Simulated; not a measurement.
**ZnO2: a line through a two-coordinate scan**

One line of a two-coordinate grid on ZnO2 (Pa-3, No. 205; 12 atoms in the cell): length along [111] over the lengths across it is varied, at volume per atom = 9.872 Å³.

Method: DFT PBEsol, scalar-relativistic, plane waves, PAW.

17 further runs of the same task are left out: 17 set aside as unsound or not needed.

### Step 1. The system as given

The structure is cubic, space group Pa-3 (No. 205). The conventional cell has a = 4.868 Å, b = 4.868 Å, c = 4.868 Å, α = 90.00°, β = 90.00°, γ = 90.00°. Around Zn (site symmetry -3) lie 6 O at 2.10 Å. Around O (site symmetry 3) lie 1 O at 1.47 Å and 3 Zn at 2.10 Å.

As a file:

```
CELL_PARAMETERS angstrom
4.86839 0.00000 0.00000
0.00000 4.86839 0.00000
0.00000 0.00000 4.86839
ATOMIC_POSITIONS crystal
Zn 0.00000 0.50000 0.50000
Zn 0.50000 0.50000 0.00000
Zn 0.50000 0.00000 0.50000
Zn 0.00000 0.00000 0.00000
O 0.41254 0.08746 0.91254
O 0.08746 0.91254 0.41254
O 0.91254 0.41254 0.08746
O 0.58746 0.58746 0.58746
O 0.41254 0.41254 0.41254
O 0.08746 0.58746 0.91254
O 0.91254 0.08746 0.58746
O 0.58746 0.91254 0.08746
```

It goes back to an entry of the Materials Project, which need not be the stable form.

It is the result of an earlier relaxation at this level (volume 9.62 Å³/atom; gap on the mesh: 2.23 eV).

### Step 2. Plan of the line

The energy is mapped over volume and the cell's shape.

The axes are (1) volume per atom: 7 values from 8.846 to 10.385 Å³; (2) length along [111] over the lengths across it, relative to the cubic cell: 7 values from 0.834 to 1.200.

Nothing else is relaxed (fractional coordinates fixed). Energies count from the relaxed crystal. Points are written as (first, second).

### Step 3. The run at (9.872 Å³, 0.886)

File input.yaml:

```yaml
crystal:
  lattice:
    - [4.919222964, -0.1948460286, -0.1948460286]
    - [-0.1948460286, 4.919222964, -0.1948460286]
    - [-0.1948460286, -0.1948460286, 4.919222964]
  atoms:
    - { symbol: Zn, position: [0.0, 0.5, 0.5] }
    - { symbol: Zn, position: [0.5, 0.5, 0.0] }
    - { symbol: Zn, position: [0.5, 0.0, 0.5] }
    - { symbol: Zn, position: [0.0, 0.0, 0.0] }
    - { symbol: O, position: [0.4125424087, 0.0874575913, 0.9125424087] }
    - { symbol: O, position: [0.0874575913, 0.9125424087, 0.4125424087] }
    - { symbol: O, position: [0.9125424087, 0.4125424087, 0.0874575913] }
    - { symbol: O, position: [0.5874575913, 0.5874575913, 0.5874575913] }
    - { symbol: O, position: [0.4125424087, 0.4125424087, 0.4125424087] }
    - { symbol: O, position: [0.0874575913, 0.5874575913, 0.9125424087] }
    - { symbol: O, position: [0.9125424087, 0.0874575913, 0.5874575913] }
    - { symbol: O, position: [0.5874575913, 0.9125424087, 0.0874575913] }
basis:
  ecutwfc: 520.0
kpoints:
  mp_grid: { grid: [6, 6, 6] }
hamiltonian:
  xc: pbesol
  pseudopotentials: { kind: paw, paw: { folder: soft_1 } }
scf:
  occupations: { method: gaussian, width: 0.05 }
output:
  forces: true
  stress: true
  eigenvalues: true
  write_density: true
  write_potential: true
  elf: true
  volumetric_format: npy
```

Started as:

```console
$ dft run input.yaml --threads 4 --pin off --max-ram 8192MiB --backend cpu --events-out ev --progress --plain --runs-dir out
```

What it wrote:

```text
Warning: <dir> the record states the generating functional pbe (its physics header spells it `PBE`), which answers neither for hamiltonian.xc's functional nor for the pbesol family's — results may be inconsistent (PPs are generated against a specific XC)
Warning: <dir> the record states the generating functional pbe (its physics header spells it `PBE`), which answers neither for hamiltonian.xc's functional nor for the pbesol family's — results may be inconsistent (PPs are generated against a specific XC)
Warning: RAYON_NUM_THREADS=4 ignored (pool sized by the plan → 4); use --threads N
Engine: dft, aarch64-unknown-linux-gnu
Pseudopotentials: kind: paw
Pseudopotential: Zn, paw, valence charge 12, recommended cutoff 420 eV (normal), <dir>
Pseudopotential: O, paw, valence charge 6, recommended cutoff 420 eV (normal), <dir>
Functional definition: PBEsol
  exchange = pbesol_x
  correlation = pbesol_c
Crystal: 12 atoms, lattice volume = 118.464 Å³
Basis set: ecut = 520 eV, 3201 PW (Γ), exchange–correlation on 80×80×80 points (8 copies of the dense FFT grid, shifted against one another)
Bands: 60, of which v1, the nominal top of the filled ones, is band 48 counted from 1 (47 counted from 0)
Symmetry: 6 space group operations
Space group: R-3 (ITA 148), of the structure as read, at distance tolerance 4.9e-5 Å
k-points: 40 of 216
Non-local potential: Zn, projectors of the file, l = 0: 2, l = 1: 2, l = 2: 3, l = 3: 1
Non-local potential: O, projectors of the file, l = 0: 2, l = 1: 2, l = 2: 1
PAW form: soft (Blöchl's): semilocal exchange-correlation on the pseudo side does not see the compensation charge
PAW frozen core: Zn, regenerated for the run's functional, and the local potential with it (the file was generated under x = pbe(κ = 0.804, μ = 0.2195149727645171), c = pbe(β = 0.06672455060314922))
PAW frozen core: O, regenerated for the run's functional, and the local potential with it (the file was generated under x = pbe(κ = 0.804, μ = 0.2195149727645171), c = pbe(β = 0.06672455060314922))
PAW one-centre angular grid: Zn, 590 points (default); XC on 64 Gauss nodes
PAW one-centre angular grid: O, 110 points (default); XC on 64 Gauss nodes
Initial density: superposition of atomic densities (chi_scale 0.1, normalization cell, long waves kept (reshape's long-wave potential 0.00 eV rms))
Initial wavefunctions: pseudopotential atomic-orbital guess
Functional: x = pbesol(κ = 0.804, μ = 0.12345679012345678), c = pbesol(β = 0.046)
SCF iter   1: F=—  HF=-17606.826300 eV  |F-HF|=—  |Δ(HF+E_count)|=         —  Δρ=1.77e-1  dr2=2.21e1  ethr=3.10e-3  ⟨swp⟩=6.2  Hψ=9516  notcnv=0  defer=23
preconditioner: auto → Resta (q_TF=auto, 2.634 Å⁻¹)  ε∞=6.1  [insulator: Δε(μ)=1.740 eV  Ē_g=14.789 eV  σ=0.050 eV  W_gap=1.00  n_scr=32 (ndim 8)  ℏωp=33.4 eV  f_vac=0.000  D(μ)=0.00/eV (n_scr^D=0)  ε∞_Penn≈6.1]
SCF iter   2: F=—  HF=-17600.217344 eV  |F-HF|=—  |Δ(HF+E_count)|=    6.61e0  Δρ=6.29e-2  dr2=2.87e0  ethr=3.10e-3  ⟨swp⟩=3.4  Hψ=5403  notcnv=0  defer=220
SCF iter   3: F=—  HF=-17598.873763 eV  |F-HF|=—  |Δ(HF+E_count)|=    1.34e0  Δρ=2.89e-2  dr2=7.33e-1  ethr=2.99e-3  ⟨swp⟩=2.1  Hψ=4470  notcnv=0  defer=222
SCF iter   4: F=—  HF=-17598.698032 eV  |F-HF|=—  |Δ(HF+E_count)|=   1.76e-1  Δρ=1.39e-2  dr2=8.25e-2  ethr=7.64e-4  ⟨swp⟩=3.0  Hψ=4168  notcnv=0  defer=222
SCF iter   5: F=—  HF=-17598.755793 eV  |F-HF|=—  |Δ(HF+E_count)|=   5.78e-2  Δρ=3.07e-3  dr2=7.39e-3  ethr=8.59e-5  ⟨swp⟩=2.1  Hψ=4494  notcnv=0  defer=224
SCF iter   6: F=—  HF=-17598.753396 eV  |F-HF|=—  |Δ(HF+E_count)|=   2.40e-3  Δρ=1.09e-3  dr2=7.86e-4  ethr=7.70e-6  ⟨swp⟩=2.0  Hψ=3981  notcnv=0  defer=224
SCF iter   7: F=—  HF=-17598.753766 eV  |F-HF|=—  |Δ(HF+E_count)|=   3.70e-4  Δρ=5.83e-4  dr2=2.29e-4  ethr=8.19e-7  ⟨swp⟩=2.0  Hψ=3639  notcnv=0  defer=224
SCF iter   8: F=—  HF=-17598.753688 eV  |F-HF|=—  |Δ(HF+E_count)|=   7.88e-5  Δρ=1.80e-4  dr2=2.67e-5  ethr=2.39e-7  ⟨swp⟩=2.0  Hψ=3711  notcnv=0  defer=224
SCF iter   9: F=—  HF=-17598.753573 eV  |F-HF|=—  |Δ(HF+E_count)|=   1.15e-4  Δρ=3.28e-5  dr2=1.19e-6  ethr=2.78e-8  ⟨swp⟩=2.0  Hψ=3698  notcnv=0  defer=224
SCF iter  10: F=-17598.753574 eV  HF=-17598.753574 eV  |F-HF|=1.35e-8  |Δ(HF+E_count)|=   8.17e-7  Δρ=5.71e-6  dr2=4.63e-8  ethr=1.04e-10  ⟨swp⟩=15.6  Hψ=19631  notcnv=0
SCF 1 converged in 10 iterations: F = -17598.753574 eV  dr2 = 4.63e-8
SCF converged after 10 iterations
Free energy (F): -17598.753574 eV
Harris-Foulkes:  -17598.753574 eV  (|F-HF|=1.35e-8)
Internal energy: -17598.753574 eV  (E = F + TS)
E sigma→0 (E₀):  -17598.753574 eV
Fermi energy:    9.385657 eV
--- Per-component energies (eV) ---
  E_band       = 120.029777
  E_kinetic    = 1912.796591
  E_local      = -9498.398450  (includes V_loc(G=0)·N_el)
  E_nonlocal   = 3737.395624
  E_hartree    = 3463.421934
  E_xc         = -866.348277
  E_vxc        = -917.938014  (∫ρ·V_xc dr)
  E_paw        = -8704.360582  (= ΣΔE_a)
  E_vpaw       = -2040.666046  (= ΣTr[D̂ρ^β])
  E_aug_tail   = 0.001850  (compensation charges beyond the density's cutoff)
  E_ewald      = -7646.733991
  E_core_change = 3.471727  (= ΣΔE_core)
  E_smearing   = -0.000000  (= −TS)
  E_closure    = 0.000000  (closes the sum)
  Σ components = -17598.753574   (vs F -17598.753574, Δ=0.00e0)
--- Forces (eV/Å), atoms counted from 1 ---
  atom   1  Zn     0.00000000     0.00000000     0.00000000
  atom   2  Zn     0.00000000    -0.00000000     0.00000000
  atom   3  Zn     0.00000000    -0.00000000     0.00000000
  atom   4  Zn    -0.00000000    -0.00000000     0.00000000
  atom   5  O      0.26698270    -0.98206484     0.31770087
  atom   6  O     -0.98206484     0.31770087     0.26698270
  atom   7  O      0.31770087     0.26698270    -0.98206484
  atom   8  O      1.93509160     1.93509160     1.93509160
  atom   9  O     -1.93509160    -1.93509160    -1.93509160
  atom  10  O     -0.31770087    -0.26698270     0.98206484
  atom  11  O      0.98206484    -0.31770087    -0.26698270
  atom  12  O     -0.26698270     0.98206484    -0.31770087
  max |Σ_I F_I| component: 1.11e-16 eV/Å
--- Stress (GPa, compression-positive) ---
       -3.439792       8.573988       8.573989
        8.573989      -3.439792       8.573988
        8.573988       8.573989      -3.439792
  P = ⅓ Tr σ = -3.4398 GPa (-34.398 kbar)
--- Band table (eV; the first three rows and the last of 40) ---
  k-point 0: bands = ["-14.5217", "-13.4145", "-12.8501", "-12.8501", "-7.7836", "-7.7836", "-7.6306", "-6.2324", "0.5984", "0.5984", "0.7557", "0.9357", "1.7164", "1.7164", "2.0246", "2.2310", "2.2310", "2.3595", "2.5007", "2.5007", "2.7518", "2.7518", "2.9277", "2.9723", "2.9723", "3.0123", "3.0184", "3.0184", "3.1365", "3.1700", "3.1700", "3.2266", "3.2266", "3.2516", "3.5806", "3.5806", "3.6224", "3.8106", "3.8106", "4.1244", "4.9799", "5.3007", "5.3007", "8.0439", "8.0439", "8.0908", "8.6708", "8.6708", "10.8661", "10.8661", "11.0324", "11.1098", "14.0330", "14.9122", "15.2522", "15.2522", "17.9118", "17.9118", "18.4481", "19.0283"]
  k-point 1: bands = ["-14.5056", "-13.3902", "-12.8855", "-12.8422", "-7.7977", "-7.7847", "-7.6531", "-6.2476", "0.5533", "0.6183", "0.6735", "0.9007", "1.6233", "1.6993", "1.9261", "2.1345", "2.2503", "2.2716", "2.4232", "2.4889", "2.6142", "2.7359", "2.8499", "2.9095", "2.9801", "3.0124", "3.0329", "3.1281", "3.1506", "3.2007", "3.2280", "3.2486", "3.2709", "3.3375", "3.6143", "3.6837", "3.7810", "3.8948", "4.1278", "4.2341", "5.0674", "5.4346", "5.5554", "7.8588", "7.9433", "8.0531", "8.4487", "8.6545", "10.4187", "10.8165", "10.9970", "11.7126", "14.0019", "14.8157", "15.1558", "15.2421", "17.8416", "17.9221", "18.2761", "18.6642"]
  k-point 2: bands = ["-14.4727", "-13.3259", "-12.9728", "-12.8263", "-7.8280", "-7.7806", "-7.7017", "-6.2770", "0.4049", "0.4755", "0.7010", "0.8197", "1.5063", "1.7617", "1.7815", "1.9597", "2.1514", "2.2568", "2.4469", "2.4807", "2.4925", "2.7052", "2.7633", "2.8511", "2.9770", "3.0221", "3.0321", "3.1187", "3.1446", "3.2218", "3.2505", "3.3335", "3.4310", "3.4736", "3.6647", "3.7122", "3.8980", "3.9646", "4.4742", "4.8426", "5.2989", "6.0001", "6.1982", "7.2407", "7.5556", "7.9533", "8.0452", "8.6196", "10.2216", "10.6564", "10.9452", "12.3237", "13.8271", "14.6342", "14.9751", "15.2009", "17.4390", "17.8589", "18.1153", "18.4059"]
  k-point 39: bands = ["-14.4032", "-13.0459", "-13.0459", "-12.8623", "-8.0034", "-8.0034", "-7.9456", "-6.4791", "0.5308", "0.6409", "0.6409", "0.8881", "1.4472", "1.5469", "1.5469", "1.5708", "1.5708", "1.6206", "1.7365", "1.7365", "2.9886", "2.9886", "3.0224", "3.0424", "3.0424", "3.1260", "3.1559", "3.1559", "3.1894", "3.2594", "3.2594", "3.3096", "4.1391", "4.1391", "4.1791", "4.3690", "5.6116", "5.6116", "5.7654", "5.7654", "5.8493", "5.9435", "5.9435", "6.1542", "6.3567", "6.3567", "7.2747", "7.2747", "11.0962", "11.0962", "11.2771", "13.8861", "14.3740", "14.5854", "14.6583", "14.6583", "15.2250", "15.5076", "15.5590", "15.5590"]
```

It took 20 s on 4 threads of Arm Neoverse N1, shared host; peak memory 0.69 GiB.

The maps below are laid out on this run's own conventional cell (a, b, c = 7.232, 7.232, 7.845 Å).

Density in a lattice plane of the grid's cell (edges 7.23 and 7.85 Å, at 0.000 of the third edge), which holds Zn and O.

Values in e/Å³, 12 rows by 12 columns:
```
 1.65  0.49  0.81  2.42  0.81  0.50  1.66  0.52  0.25  0.10  0.10  0.44
 0.09  0.14  1.11  4.49  1.11  0.14  0.12  0.42  1.11  0.35  0.09  0.09
 0.07  0.08  0.24  0.54  0.24  0.06  0.05  0.25  0.80  0.40  0.10  0.06
 1.49  0.55  0.18  0.23  0.20  0.20  0.09  0.09  0.20  0.25  0.17  0.55
 8.05  1.87  0.18  0.17  0.81  2.44  0.59  0.37  0.25  0.13  0.18  1.87
 2.31  0.65  0.10  0.13  1.13  3.56  1.59  3.56  1.13  0.13  0.10  0.65
 8.05  1.87  0.18  0.13  0.25  0.37  0.59  2.44  0.81  0.17  0.18  1.87
 1.49  0.55  0.17  0.25  0.20  0.09  0.09  0.20  0.20  0.23  0.18  0.55
 0.07  0.06  0.10  0.40  0.80  0.25  0.05  0.06  0.24  0.54  0.24  0.08
 0.09  0.09  0.09  0.35  1.11  0.42  0.12  0.14  1.11  4.49  1.11  0.14
 1.65  0.44  0.10  0.10  0.25  0.52  1.66  0.50  0.81  2.42  0.81  0.49
46.84  1.89  0.20  0.18  0.20  1.91 45.52  1.91  0.20  0.18  0.20  1.89
```
Columns run along the first of these edges and rows up along the second, over one cell in 12 and 12 even steps from the bottom left corner. Atoms in the plane (fractional): Zn at (0.50, 0.00), Zn at (0.00, 0.00), O at (0.00, 0.59), O at (0.00, 0.41).

ELF in the same plane.

Values, 12 rows by 12 columns:
```
0.08 0.13 0.74 0.77 0.74 0.13 0.08 0.13 0.31 0.07 0.05 0.13
0.07 0.17 0.85 0.76 0.85 0.16 0.08 0.50 0.85 0.52 0.04 0.05
0.03 0.03 0.27 0.50 0.29 0.04 0.02 0.33 0.75 0.34 0.06 0.03
0.67 0.65 0.10 0.11 0.11 0.35 0.07 0.04 0.11 0.11 0.10 0.67
0.29 0.86 0.18 0.10 0.74 0.86 0.39 0.37 0.31 0.09 0.19 0.86
0.75 0.29 0.04 0.14 0.85 0.68 0.68 0.68 0.85 0.14 0.04 0.29
0.29 0.86 0.19 0.09 0.31 0.37 0.39 0.86 0.74 0.10 0.18 0.86
0.67 0.67 0.10 0.11 0.11 0.04 0.07 0.35 0.11 0.11 0.10 0.65
0.03 0.03 0.06 0.34 0.75 0.33 0.02 0.04 0.29 0.50 0.27 0.03
0.07 0.05 0.04 0.52 0.85 0.50 0.08 0.16 0.85 0.76 0.85 0.17
0.08 0.13 0.05 0.07 0.31 0.13 0.08 0.13 0.74 0.77 0.74 0.13
0.00 0.06 0.11 0.26 0.10 0.05 0.00 0.05 0.10 0.26 0.11 0.06
```
Columns run along the first of these edges and rows up along the second, over one cell in 12 and 12 even steps from the bottom left corner. Atoms in the plane (fractional): Zn at (0.50, 0.00), Zn at (0.00, 0.00), O at (0.00, 0.59), O at (0.00, 0.41).

Both are smooth fields of the valence electrons: close to the nuclei they are not physical.

The highest ELF values outside the cores: 0.89 on the O–Zn line, 0.7 Å from O; 0.89 in the shell around O, 0.6 Å from O; 0.88 beside O, off the lines to its neighbours, 0.6 Å from O.

Energy on the map's scale: 68 meV/atom.

### Step 4. Grid point (9.872 Å³, 0.941)

input.yaml, as its differences from that of step 3:

```diff
@@ -2,5 +2,5 @@
   lattice:
-    - [4.919222964, -0.1948460286, -0.1948460286]
-    - [-0.1948460286, 4.919222964, -0.1948460286]
-    - [-0.1948460286, -0.1948460286, 4.919222964]
+    - [4.9132863537, -0.0983960308, -0.0983960308]
+    - [-0.0983960308, 4.9132863537, -0.0983960308]
+    - [-0.0983960308, -0.0983960308, 4.9132863537]
   atoms:
@@ -31,5 +31 @@
   eigenvalues: true
-  write_density: true
-  write_potential: true
-  elf: true
-  volumetric_format: npy
```

Started as:

```console
$ dft run input.yaml --threads 4 --pin off --max-ram 8192MiB --backend cpu --events-out ev --progress --plain --runs-dir out
```

What it wrote (excerpt; [...] marks lines left out):

```text
Warning: <dir> the record states the generating functional pbe (its physics header spells it `PBE`), which answers neither for hamiltonian.xc's functional nor for the pbesol family's — results may be inconsistent (PPs are generated against a specific XC)
[...]
Warning: RAYON_NUM_THREADS=4 ignored (pool sized by the plan → 4); use --threads N
[...]
[... 4 set-up lines as earlier in the session ...]
[...]
Crystal: 12 atoms, lattice volume = 118.464 Å³
Basis set: ecut = 520 eV, 3209 PW (Γ), exchange–correlation on 80×80×80 points (8 copies of the dense FFT grid, shifted against one another)
Bands: 60, of which v1, the nominal top of the filled ones, is band 48 counted from 1 (47 counted from 0)
[... 2 set-up lines as earlier in the session ...]
k-points: 40 of 216
[...]
SCF iter   1: F=—  HF=-17607.477748 eV  |F-HF|=—  |Δ(HF+E_count)|=         —  Δρ=1.77e-1  dr2=2.22e1  ethr=3.10e-3  ⟨swp⟩=6.3  Hψ=9415  notcnv=0  defer=22
[...]
SCF iter  10: F=-17599.332206 eV  HF=-17599.332206 eV  |F-HF|=8.41e-9  |Δ(HF+E_count)|=   2.65e-7  Δρ=3.91e-6  dr2=2.05e-8  ethr=1.04e-10  ⟨swp⟩=8.0  Hψ=9935  notcnv=0
[...]
SCF converged after 10 iterations
Free energy (F): -17599.332206 eV
[...]
E sigma→0 (E₀):  -17599.332206 eV
Fermi energy:    9.430105 eV
[...]
--- Forces (eV/Å), atoms counted from 1 ---
  atom   1  Zn    -0.00000000     0.00000000     0.00000000
  atom   2  Zn     0.00000000    -0.00000000     0.00000000
  atom   3  Zn    -0.00000000     0.00000000    -0.00000000
  atom   4  Zn    -0.00000000     0.00000000     0.00000000
  atom   5  O      0.20925070    -0.53930255     0.23243637
  atom   6  O     -0.53930255     0.23243637     0.20925070
  atom   7  O      0.23243637     0.20925070    -0.53930255
  atom   8  O      0.76338328     0.76338328     0.76338328
[...]
--- Stress (GPa, compression-positive) ---
       -4.050656       4.306003       4.306003
        4.306003      -4.050656       4.306003
        4.306003       4.306003      -4.050656
  P = ⅓ Tr σ = -4.0507 GPa (-40.507 kbar)
--- Band table (eV; the first three rows and the last of 40) ---
[...]
```

Wall time 16 s (4 threads of Arm Neoverse N1, shared host); peak memory 0.69 GiB.

On the map this point reads 20 meV/atom.

(Continued in part 2 of 2.)
